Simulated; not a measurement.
# NbCo2: a scan of the volume, part 3 of 3

Aim, for NbCo2: follow energy and moments against volume.

DFT PBE, scalar-relativistic, plane waves, PAW.

### Step 8. V/V0 = 1.1, start: ferromagnetic

Input file input.yaml:

```yaml
crystal:
  lattice:
    - [0.0, 3.4963327511, 3.4963327511]
    - [3.4963327511, 0.0, 3.4963327511]
    - [3.4963327511, 3.4963327511, 0.0]
  atoms:
    - { symbol: Nb, position: [0.5, 0.5, 0.5] }
    - { symbol: Nb, position: [0.75, 0.75, 0.75] }
    - { symbol: Co, position: [0.125, 0.125, 0.125], spin: 3.0 }
    - { symbol: Co, position: [0.625, 0.125, 0.125], spin: 3.0 }
    - { symbol: Co, position: [0.125, 0.125, 0.625], spin: 3.0 }
    - { symbol: Co, position: [0.125, 0.625, 0.125], spin: 3.0 }
basis:
  ecutwfc: 420
kpoints:
  mp_grid: { grid: [10, 10, 10] }
hamiltonian:
  xc: pbe
scf:
  occupations: { method: gaussian, width: 0.1 }
  lower_state_search: "off"
output:
  forces: true
  stress: true
  eigenvalues: true
  populations: true
magnetization:
  spin_polarized: true
```

The program printed:

```text
Warning: RAYON_NUM_THREADS=2 ignored (pool sized by the plan → 2); use --threads N
Engine: dft, x86_64-unknown-linux-gnu
Pseudopotentials: kind: paw
Pseudopotential: Nb, paw, valence charge 13, recommended cutoff 420 eV (normal), Nb.paw
Pseudopotential: Co, paw, valence charge 17, recommended cutoff 420 eV (normal), Co.paw
Functional definition: PBE
  parameter kappa = 0.804
  parameter beta = 0.06672455060314922
  exchange = pbe_x(kappa = kappa, mu = beta*pi^2/3)
  correlation = pbe_c(beta = beta)
Crystal: 6 atoms, lattice volume = 85.481 Å³
Basis set: ecut = 420 eV, 1687 PW (Γ), exchange–correlation on 72×72×72 points (8 copies of the dense FFT grid, shifted against one another)
Bands: 64, of which v1, the nominal top of the filled ones, is band 47 counted from 1 (46 counted from 0)
Symmetry: 48 space group operations
Space group: Fd-3m (ITA 227), of the structure as read, at distance tolerance 4.4e-5 Å
Magnetic group: BNS 227.128 (UNI 1630), of the structure as read, at distance tolerance 4.4e-5 Å
k-points: 47 of 1000
Non-local potential: Nb, projectors of the file, l = 0: 3, l = 1: 2, l = 2: 2, l = 3: 1
Non-local potential: Co, projectors of the file, l = 0: 3, l = 1: 2, l = 2: 3, l = 3: 1
PAW form: soft (Blöchl's): semilocal exchange-correlation on the pseudo side does not see the compensation charge
PAW one-centre angular grid: Nb, 590 points (default); XC on 64 Gauss nodes
PAW one-centre angular grid: Co, 590 points (default); XC on 64 Gauss nodes
Initial density: superposition of atomic densities (chi_scale 0.1, normalization cell)
Starting moments: Σ|m| = 12 μB on 4 of 6 sites
Initial wavefunctions: pseudopotential atomic-orbital guess
Functional: x = pbe(κ = 0.804, μ = 0.2195149727645171), c = pbe(β = 0.06672455060314922)
SCF iter   1: F=—  HF=-29616.267857 eV  |F-HF|=—  |Δ(HF+E_count)|=         —  Δρ=2.83e-1 (↑1.08e-1 ↓2.83e-1)  dr2=8.33e1  dr2_m=2.54e1  M=3.218 μB ∫|m|=4.712 μB  β_m=0.30  ethr=3.10e-3  ⟨swp⟩=5.7  Hψ=18295  notcnv=0  defer=66
preconditioner: auto → Kerker (q_TF=auto, 2.772 Å⁻¹)  [metal: Δε(μ)=0.015 eV  Ē_g=12.906 eV  σ=0.100 eV  W_gap=0.09  n_scr=26 (ndim 8)  ℏωp=30.6 eV  f_vac=0.000  D(μ)=4.53/eV (n_scr^D=50)]
spin=Collinear: Kerker preconditioning applied to the charge; magnetization (m = ρ↑ − ρ↓) channel mixes plain (no charge-response kernel on spin).
SCF iter   2: F=—  HF=-29611.789985 eV  |F-HF|=—  |Δ(HF+E_count)|=    4.48e0  Δρ=1.64e-1 (↑1.64e-1 ↓5.83e-2)  dr2=2.16e1  dr2_m=2.92e0  M=8.571 μB ∫|m|=9.076 μB  β_m=0.30  ethr=3.10e-3  ⟨swp⟩=2.9  Hψ=12950  notcnv=0  defer=667
SCF iter   3: F=—  HF=-29609.487062 eV  |F-HF|=—  |Δ(HF+E_count)|=    2.30e0  Δρ=1.17e-1 (↑1.09e-1 ↓1.17e-1)  dr2=8.49e0  dr2_m=9.35e0  M=5.989 μB ∫|m|=7.418 μB  β_m=0.30  ethr=3.10e-3  ⟨swp⟩=2.4  Hψ=10953  notcnv=0  defer=603
SCF iter   4: F=—  HF=-29609.045044 eV  |F-HF|=—  |Δ(HF+E_count)|=   4.42e-1  Δρ=7.57e-2 (↑7.57e-2 ↓2.72e-2)  dr2=8.50e0  dr2_m=1.58e0  M=9.124 μB ∫|m|=9.741 μB  β_m=0.30  ethr=3.10e-3  ⟨swp⟩=3.2  Hψ=10821  notcnv=0  defer=607
SCF iter   5: F=—  HF=-29608.372851 eV  |F-HF|=—  |Δ(HF+E_count)|=   6.72e-1  Δρ=8.27e-2 (↑8.27e-2 ↓7.21e-2)  dr2=1.60e-1  dr2_m=4.66e0  M=7.785 μB ∫|m|=8.629 μB  β_m=0.30  ethr=3.10e-3  ⟨swp⟩=2.4  Hψ=8957  notcnv=0  defer=577
SCF iter   6: F=—  HF=-29608.721488 eV  |F-HF|=—  |Δ(HF+E_count)|=   3.49e-1  Δρ=7.64e-2 (↑5.62e-2 ↓7.64e-2)  dr2=2.15e-1  dr2_m=3.43e0  M=7.316 μB ∫|m|=8.193 μB  β_m=0.30  ethr=1.70e-4  ⟨swp⟩=2.0  Hψ=9330  notcnv=0  defer=577
Mixer restart at iter 6: flushing history
spin-set hold released at iteration 6 (the charge has settled, or the pull on large starting moments outlasts its swing): the magnetisation degrees of freedom join the quasi-Newton model from the next iteration; the mixer history was flushed
SCF iter   7: F=—  HF=-29608.951287 eV  |F-HF|=—  |Δ(HF+E_count)|=   2.30e-1  Δρ=5.61e-2 (↑5.14e-2 ↓5.61e-2)  dr2=2.06e-2  dr2_m=2.26e0  M=7.076 μB ∫|m|=7.962 μB  β_m=0.61  ethr=1.70e-4  ⟨swp⟩=2.3  Hψ=9255  notcnv=0  defer=580
SCF iter   8: F=—  HF=-29610.358656 eV  |F-HF|=—  |Δ(HF+E_count)|=    1.41e0  Δρ=1.38e-1 (↑2.66e-2 ↓1.38e-1)  dr2=1.94e1  dr2_m=3.35e0  M=3.917 μB ∫|m|=5.083 μB  β_m=0.13  ethr=2.19e-5  ⟨swp⟩=2.6  Hψ=12541  notcnv=0  defer=580  recentre
SCF iter   9: F=—  HF=-29609.251030 eV  |F-HF|=—  |Δ(HF+E_count)|=    1.11e0  Δρ=4.14e-2 (↑4.14e-2 ↓3.18e-2)  dr2=6.02e-2  dr2_m=1.05e0  M=6.561 μB ∫|m|=7.451 μB  β_m=0.40  ethr=2.19e-5  ⟨swp⟩=3.1  Hψ=13261  notcnv=0  defer=586
SCF iter  10: F=—  HF=-29609.535621 eV  |F-HF|=—  |Δ(HF+E_count)|=   2.85e-1  Δρ=1.09e-2 (↑7.97e-3 ↓1.09e-2)  dr2=2.36e-1  dr2_m=6.37e-3  M=4.945 μB ∫|m|=5.644 μB  β_m=0.71  ethr=2.19e-5  ⟨swp⟩=2.1  Hψ=11291  notcnv=0  defer=588
SCF iter  11: F=—  HF=-29609.546388 eV  |F-HF|=—  |Δ(HF+E_count)|=   1.08e-2  Δρ=1.06e-2 (↑5.53e-3 ↓1.06e-2)  dr2=1.93e-1  dr2_m=7.27e-3  M=4.828 μB ∫|m|=5.452 μB  β_m=0.85  ethr=2.19e-5  ⟨swp⟩=2.1  Hψ=9253  notcnv=0  defer=586
SCF iter  12: F=—  HF=-29609.540216 eV  |F-HF|=—  |Δ(HF+E_count)|=   6.17e-3  Δρ=3.16e-3 (↑1.68e-3 ↓3.16e-3)  dr2=1.91e-2  dr2_m=7.67e-4  M=4.518 μB ∫|m|=5.102 μB  β_m=0.93  ethr=2.19e-5  ⟨swp⟩=2.0  Hψ=7934  notcnv=0  defer=586
SCF iter  13: F=—  HF=-29609.540087 eV  |F-HF|=—  |Δ(HF+E_count)|=   1.29e-4  Δρ=2.14e-3 (↑9.49e-4 ↓2.14e-3)  dr2=7.59e-3  dr2_m=4.25e-4  M=4.556 μB ∫|m|=5.141 μB  β_m=0.96  ethr=2.03e-5  ⟨swp⟩=1.0  Hψ=5459  notcnv=0  defer=586
SCF iter  14: F=—  HF=-29609.539788 eV  |F-HF|=—  |Δ(HF+E_count)|=   2.99e-4  Δρ=1.57e-4 (↑1.39e-4 ↓1.57e-4)  dr2=1.05e-5  dr2_m=1.52e-5  M=4.586 μB ∫|m|=5.172 μB  β_m=0.98  ethr=8.07e-6  ⟨swp⟩=1.0  Hψ=5427  notcnv=0  defer=586
SCF iter  15: F=—  HF=-29609.539809 eV  |F-HF|=—  |Δ(HF+E_count)|=   2.16e-5  Δρ=8.71e-5 (↑7.32e-5 ↓8.71e-5)  dr2=5.39e-7  dr2_m=4.78e-6  M=4.573 μB ∫|m|=5.160 μB  β_m=0.99  ethr=1.12e-8  ⟨swp⟩=2.0  Hψ=8281  notcnv=0  defer=586
SCF iter  16: F=—  HF=-29609.539818 eV  |F-HF|=—  |Δ(HF+E_count)|=   8.97e-6  Δρ=2.74e-5 (↑2.74e-5 ↓1.83e-5)  dr2=2.17e-7  dr2_m=3.45e-7  M=4.558 μB ∫|m|=5.149 μB  β_m=1.00  ethr=5.73e-10  ⟨swp⟩=2.8  Hψ=10551  notcnv=0  defer=586
SCF iter  17: F=—  HF=-29609.539819 eV  |F-HF|=—  |Δ(HF+E_count)|=   7.67e-7  Δρ=1.51e-5 (↑1.51e-5 ↓1.34e-5)  dr2=6.47e-7  dr2_m=1.26e-8  M=4.553 μB ∫|m|=5.145 μB  β_m=0.97  ethr=1.06e-10  ⟨swp⟩=10.6  Hψ=25801  notcnv=0
SCF iter  18: F=-29609.539819 eV  HF=-29609.539819 eV  |F-HF|=1.49e-8  |Δ(HF+E_count)|=   1.93e-8  Δρ=3.70e-6 (↑3.08e-6 ↓3.70e-6)  dr2=1.94e-8  dr2_m=2.53e-9  M=4.551 μB ∫|m|=5.143 μB  ethr=1.06e-10  ⟨swp⟩=2.2  Hψ=17961  notcnv=0
SCF 1 converged in 18 iterations: F = -29609.539819 eV  dr2 = 1.94e-8
SCF converged after 18 iterations
Magnetization: 4.5506 μB (49.2753 up, 44.7247 down)
Absolute magnetization: 5.1570 μB (∫|ρ↑−ρ↓|, with the PAW one-centre terms)
Spin contamination: 0.2271 ħ² per cell (⟨S²⟩ above its minimum at these occupations)
Per-site moments (μB) at R_I (Å): [(0.0245316532392303, 1.1958399623805687), (0.024531653239230556, 1.1958399623805687), (1.1693080856929072, 1.0198157465048139), (1.169308085692907, 1.0198157465048139), (1.169308085692908, 1.0198157465048139), (1.169308085692908, 1.0198157465048139)]
Free energy (F): -29609.539819 eV
Harris-Foulkes:  -29609.539819 eV  (|F-HF|=1.49e-8)
Internal energy: -29609.483099 eV  (E = F + TS)
E sigma→0 (E₀):  -29609.511459 eV
Entropy (-TS):   -0.056721 eV (-9.453 meV/atom)
Fermi energy:    16.926737 eV
--- Per-component energies (eV) ---
  E_band       = -1264.629067
  E_kinetic    = 2589.465727
  E_local      = -14726.068252  (includes V_loc(G=0)·N_el)
  E_nonlocal   = 2045.052606
  E_hartree    = 6113.017262
  E_xc         = -983.078067
  E_vxc        = -1241.107017  (∫ρ·V_xc dr)
  E_paw        = -12200.120069  (= ΣΔE_a)
  E_vpaw       = -2158.021695  (= ΣTr[D̂ρ^β])
  E_aug_tail   = 0.000351  (compensation charges beyond the density's cutoff)
  E_ewald      = -12447.752657
  E_smearing   = -0.056721  (= −TS)
  E_closure    = 0.000000  (closes the sum)
  Σ components = -29609.539819   (vs F -29609.539819, Δ=0.00e0)
--- Forces (eV/Å), atoms counted from 1 ---
  atom   1  Nb    -0.00000000     0.00000000     0.00000000
  atom   2  Nb     0.00000000    -0.00000000     0.00000000
  atom   3  Co     0.00000000    -0.00000000     0.00000000
  atom   4  Co     0.00000000    -0.00000000     0.00000000
  atom   5  Co     0.00000000    -0.00000000     0.00000000
  atom   6  Co     0.00000000     0.00000000    -0.00000000
  max |Σ_I F_I| component: 6.94e-18 eV/Å
--- Stress (GPa, compression-positive) ---
      -17.295532       0.000000      -0.000000
       -0.000000     -17.295532       0.000000
        0.000000      -0.000000     -17.295532
  P = ⅓ Tr σ = -17.2955 GPa (-172.955 kbar)
--- Band table (eV; the first three rows and the last of 94) ---
  k-point 0 ↑: bands = ["-78.8081", "-78.7695", "-78.7695", "-78.7695", "-42.2603", "-42.1030", "-42.1030", "-42.1030", "-42.0499", "-42.0499", "-41.9530", "-41.9530", "-41.9530", "-41.9494", "-41.9494", "-41.9494", "-38.1816", "-38.0754", "-14.3034", "-14.3034", "-14.3034", "-14.0220", "-14.0220", "-14.0220", "9.1992", "12.4206", "12.8492", "12.8492", "12.8492", "13.7257", "13.7257", "13.7257", "13.9130", "13.9130", "14.9510", "14.9510", "15.4417", "15.4417", "15.4417", "15.4926", "15.4926", "15.5527", "15.5527", "15.5527", "15.9402", "15.9402", "15.9402", "16.7102", "16.7102", "16.7102", "17.2646", "17.2646", "17.2646", "17.8316", "19.8005", "19.8005", "23.5474", "23.5474", "23.5474", "23.6861", "24.4510", "24.4510", "24.4510", "25.8433"]
  k-point 1 ↑: bands = ["-78.8074", "-78.7701", "-78.7694", "-78.7694", "-42.2558", "-42.1021", "-42.1010", "-42.1010", "-42.0488", "-42.0488", "-41.9554", "-41.9554", "-41.9549", "-41.9530", "-41.9500", "-41.9500", "-38.1796", "-38.0774", "-14.3063", "-14.3063", "-14.3023", "-14.0238", "-14.0190", "-14.0190", "9.3094", "12.4542", "12.8583", "12.8583", "12.8775", "13.6509", "13.7297", "13.7297", "13.9315", "13.9315", "14.9227", "14.9227", "15.3512", "15.3721", "15.3721", "15.4857", "15.4857", "15.5485", "15.5867", "15.5867", "15.8456", "15.9828", "15.9828", "16.7102", "16.7748", "16.7748", "16.8212", "17.2431", "17.2431", "18.2732", "19.7597", "19.7597", "22.6937", "23.3632", "23.3632", "23.9217", "24.5713", "24.5713", "24.8945", "25.5494"]
  k-point 2 ↑: bands = ["-78.8054", "-78.7721", "-78.7694", "-78.7694", "-42.2436", "-42.0992", "-42.0958", "-42.0958", "-42.0454", "-42.0454", "-41.9706", "-41.9638", "-41.9638", "-41.9530", "-41.9503", "-41.9503", "-38.1739", "-38.0829", "-14.3136", "-14.3136", "-14.3000", "-14.0278", "-14.0114", "-14.0114", "9.6306", "12.5136", "12.8875", "12.8875", "12.9677", "13.4580", "13.7581", "13.7581", "13.9841", "13.9841", "14.8498", "14.8498", "15.0442", "15.0972", "15.0972", "15.5096", "15.5096", "15.5377", "15.6262", "15.6734", "15.6734", "16.1926", "16.1926", "16.3059", "16.7101", "16.8049", "16.8049", "17.2607", "17.2607", "18.8613", "19.6674", "19.6674", "21.4364", "22.8696", "22.8696", "24.3185", "24.7586", "24.7586", "25.3285", "25.3285"]
  k-point 46 ↓: bands = ["-77.3889", "-77.3889", "-77.3687", "-77.3687", "-40.7831", "-40.7831", "-40.6925", "-40.6925", "-40.6595", "-40.6595", "-40.6492", "-40.6492", "-40.6110", "-40.6110", "-40.5941", "-40.5941", "-38.1057", "-38.1057", "-14.3372", "-14.3372", "-14.1401", "-14.1401", "-13.9404", "-13.9404", "12.1152", "12.1152", "13.2947", "13.2947", "14.1712", "14.1712", "14.5329", "14.5329", "14.8742", "14.8742", "14.9819", "14.9819", "15.4584", "15.4584", "15.5152", "15.5152", "15.7788", "15.7788", "16.4590", "16.4590", "17.1219", "17.1219", "17.3470", "17.3470", "17.7501", "17.7501", "18.1203", "18.1203", "19.0799", "19.0799", "19.4042", "19.4042", "19.5664", "19.5664", "23.1338", "23.1338", "26.1063", "26.1063", "27.7571", "27.7571"]
--- Löwdin populations: 6 sites ---
  site symbol       q [e]    m [muB]
     0     Nb     13.1704     0.0364
     1     Nb     13.1704     0.0364
     2     Co     16.6643     1.1533
     3     Co     16.6643     1.1533
     4     Co     16.6643     1.1533
     5     Co     16.6643     1.1533
  spilling = 0.010658 (of n_electrons = 94.000000)
```

It took 12 s on 2 threads of an x86-64 CPU, shared host; peak memory 0.69 GiB.

Read-out: -4934.9186 eV/atom at zero smearing, pressure -17.30 GPa and no gap on the mesh. Site moments in spheres: Co +1.17 (×4) μB; cell moment 4.55 μB.

### Step 9. V/V0 = 1.18, start: ferromagnetic

input.yaml: that of step 8 with these lines changed.

```diff
@@ -2,5 +2,5 @@
   lattice:
-    - [0.0, 3.4963327511, 3.4963327511]
-    - [3.4963327511, 0.0, 3.4963327511]
-    - [3.4963327511, 3.4963327511, 0.0]
+    - [0.0, 3.5791167544, 3.5791167544]
+    - [3.5791167544, 0.0, 3.5791167544]
+    - [3.5791167544, 3.5791167544, 0.0]
   atoms:
```

The program printed:

```text
[... 48 lines left out ...]
SCF 1 converged in 18 iterations: F = -29608.728592 eV  dr2 = 2.46e-8
SCF converged after 18 iterations
Magnetization: 5.7269 μB (49.8635 up, 44.1365 down)
Absolute magnetization: 6.4280 μB (∫|ρ↑−ρ↓|, with the PAW one-centre terms)
Spin contamination: 0.2970 ħ² per cell (⟨S²⟩ above its minimum at these occupations)
Per-site moments (μB) at R_I (Å): [(0.11554022258264685, 1.2241543210070003), (0.11554022258264746, 1.2241543210070003), (1.427122017148186, 1.0439623126740336), (1.4271220171481842, 1.0439623126740336), (1.4271220171481844, 1.0439623126740336), (1.4271220171481838, 1.0439623126740336)]
Free energy (F): -29608.728592 eV
Harris-Foulkes:  -29608.728592 eV  (|F-HF|=2.72e-8)
Internal energy: -29608.677308 eV  (E = F + TS)
E sigma→0 (E₀):  -29608.702950 eV
Entropy (-TS):   -0.051284 eV (-8.547 meV/atom)
Fermi energy:    15.545361 eV
--- Per-component energies (eV) ---
  E_band       = -1390.247433
  E_kinetic    = 2576.597333
  E_local      = -15167.543191  (includes V_loc(G=0)·N_el)
  E_nonlocal   = 2048.591756
  E_hartree    = 6272.342492
  E_xc         = -978.015824
  E_vxc        = -1234.232644  (∫ρ·V_xc dr)
  E_paw        = -12200.810677  (= ΣΔE_a)
  E_vpaw       = -2158.327159  (= ΣTr[D̂ρ^β])
  E_aug_tail   = 0.000305  (compensation charges beyond the density's cutoff)
  E_ewald      = -12159.839502
  E_smearing   = -0.051284  (= −TS)
  E_closure    = -0.000000  (closes the sum)
  Σ components = -29608.728592   (vs F -29608.728592, Δ=0.00e0)
--- Forces (eV/Å), atoms counted from 1 ---
  atom   1  Nb    -0.00000000     0.00000000     0.00000000
  atom   2  Nb    -0.00000000     0.00000000     0.00000000
  atom   3  Co     0.00000000     0.00000000     0.00000000
  atom   4  Co     0.00000000    -0.00000000    -0.00000000
  atom   5  Co     0.00000000    -0.00000000    -0.00000000
  atom   6  Co     0.00000000    -0.00000000     0.00000000
  max |Σ_I F_I| component: 7.95e-18 eV/Å
--- Stress (GPa, compression-positive) ---
      -24.095361      -0.000000      -0.000000
       -0.000000     -24.095361       0.000000
        0.000000       0.000000     -24.095361
  P = ⅓ Tr σ = -24.0954 GPa (-240.954 kbar)
--- Band table (eV; the first three rows and the last of 94) ---
  k-point 0 ↑: bands = ["-80.3303", "-80.3020", "-80.3020", "-80.3020", "-43.7108", "-43.6104", "-43.6104", "-43.6104", "-43.5806", "-43.5806", "-43.5061", "-43.5061", "-43.5061", "-43.4819", "-43.4819", "-43.4819", "-39.6331", "-39.5540", "-15.7197", "-15.7197", "-15.7197", "-15.4945", "-15.4945", "-15.4945", "8.1315", "11.2479", "11.6438", "11.6438", "11.6438", "12.3864", "12.3864", "12.3864", "12.5851", "12.5851", "13.7958", "13.7958", "13.9413", "13.9413", "13.9721", "13.9721", "13.9721", "13.9850", "13.9850", "13.9850", "14.6443", "14.6443", "14.6443", "15.0561", "15.0561", "15.0561", "15.7390", "15.7390", "15.7390", "16.3908", "18.1787", "18.1787", "21.6549", "21.6549", "21.6549", "21.6628", "22.4337", "22.4337", "22.4337", "23.8188"]
  k-point 1 ↑: bands = ["-80.3298", "-80.3026", "-80.3020", "-80.3020", "-43.7073", "-43.6095", "-43.6089", "-43.6089", "-43.5798", "-43.5798", "-43.5078", "-43.5078", "-43.5061", "-43.4864", "-43.4826", "-43.4826", "-39.6316", "-39.5554", "-15.7220", "-15.7220", "-15.7187", "-15.4960", "-15.4922", "-15.4922", "8.2349", "11.2782", "11.6559", "11.6559", "11.6663", "12.3251", "12.3957", "12.3957", "12.6018", "12.6018", "13.6764", "13.6764", "13.8700", "13.8700", "13.9004", "13.9636", "13.9636", "13.9817", "14.1349", "14.1349", "14.5323", "14.6081", "14.6081", "15.0561", "15.1702", "15.1702", "15.3523", "15.7176", "15.7176", "16.7664", "18.1430", "18.1430", "20.8206", "21.4699", "21.4699", "21.9046", "22.5676", "22.5676", "22.8919", "23.5348"]
  k-point 2 ↑: bands = ["-80.3283", "-80.3040", "-80.3020", "-80.3020", "-43.6980", "-43.6063", "-43.6050", "-43.6050", "-43.5770", "-43.5770", "-43.5131", "-43.5131", "-43.5061", "-43.4993", "-43.4841", "-43.4841", "-39.6274", "-39.5595", "-15.7277", "-15.7277", "-15.7165", "-15.4995", "-15.4863", "-15.4863", "8.5369", "11.3306", "11.6921", "11.6921", "11.7407", "12.1641", "12.4312", "12.4312", "12.6504", "12.6504", "13.5407", "13.5407", "13.6427", "13.6427", "13.6523", "13.9729", "13.9731", "13.9731", "14.2119", "14.2119", "14.2374", "14.7888", "14.7888", "14.8972", "15.0560", "15.2751", "15.2751", "15.7164", "15.7164", "17.2951", "18.0595", "18.0595", "19.6475", "21.0021", "21.0021", "22.2879", "22.7415", "22.7415", "23.3490", "23.3490"]
  k-point 46 ↓: bands = ["-78.6090", "-78.6090", "-78.5942", "-78.5942", "-41.9818", "-41.9818", "-41.9099", "-41.9099", "-41.8842", "-41.8842", "-41.8760", "-41.8760", "-41.8463", "-41.8463", "-41.8332", "-41.8332", "-39.5109", "-39.5109", "-15.6706", "-15.6706", "-15.5153", "-15.5153", "-15.3582", "-15.3582", "10.9627", "10.9627", "12.1371", "12.1371", "13.0570", "13.0570", "13.4259", "13.4259", "13.7642", "13.7642", "13.8581", "13.8581", "14.2728", "14.2728", "14.3173", "14.3173", "14.5774", "14.5774", "15.2053", "15.2053", "15.8379", "15.8379", "16.0204", "16.0204", "16.4003", "16.4003", "16.7158", "16.7158", "17.5908", "17.5908", "17.9038", "17.9038", "18.0557", "18.0557", "21.3360", "21.3360", "24.0752", "24.0752", "25.8611", "25.8611"]
--- Löwdin populations: 6 sites ---
  site symbol       q [e]    m [muB]
     0     Nb     13.1733     0.1478
     1     Nb     13.1733     0.1478
     2     Co     16.6537     1.4057
     3     Co     16.6537     1.4057
     4     Co     16.6537     1.4057
     5     Co     16.6537     1.4057
  spilling = 0.011049 (of n_electrons = 94.000000)
```

Run time: 12 s. Hardware: 2 threads of an x86-64 CPU, shared host; peak memory 0.71 GiB.

Result: -4934.7838 eV/atom at zero smearing, pressure -24.10 GPa and no gap on the mesh. Site moments in spheres: Nb +0.12 (×2), Co +1.43 (×4) μB; cell moment 5.73 μB.

### Step 10. Summary: the volume

The cell is scaled evenly at fixed fractional positions; V0 is the volume of the base cell. Start: ferromagnetic. Site moments are spin moments in atom-centred spheres that scale with the neighbour distance.

```csv
V/V0,energy above the lowest (meV/atom),pressure (GPa),cell moment (μB),site moments (μB)
0.80,444,74.1,0.00,none over 0.05
0.86,171,40.7,0.00,none over 0.05
0.92,34.5,16.9,0.00,none over 0.05
0.96,0.17,4.9,0.00,none over 0.05
1.00,0.00,-4.3,1.05,Co +0.29 (×4)
1.04,26.6,-11.7,1.61,"Nb -0.05 (×2), Co +0.45 (×4)"
1.10,103,-17.3,4.55,Co +1.17 (×4)
1.18,238,-24.1,5.73,"Nb +0.12 (×2), Co +1.43 (×4)"
```

### Step 11. Outcome

The summary covers parts 1 to 3.

| quantity | value |
| --- | --- |
| lowest point, start “ferromagnetic” | V/V0 = 1.00 |

In words: For the start “ferromagnetic” the lowest point lies at V/V0 = 1.00. The pressure passes through zero near V/V0 = 0.981, about 12.71 Å³/atom. The moments vanish at V/V0 = 0.96 and below and stand from 1.00 up, reaching 1.43 μB: expansion narrows the bands and favours magnetism.
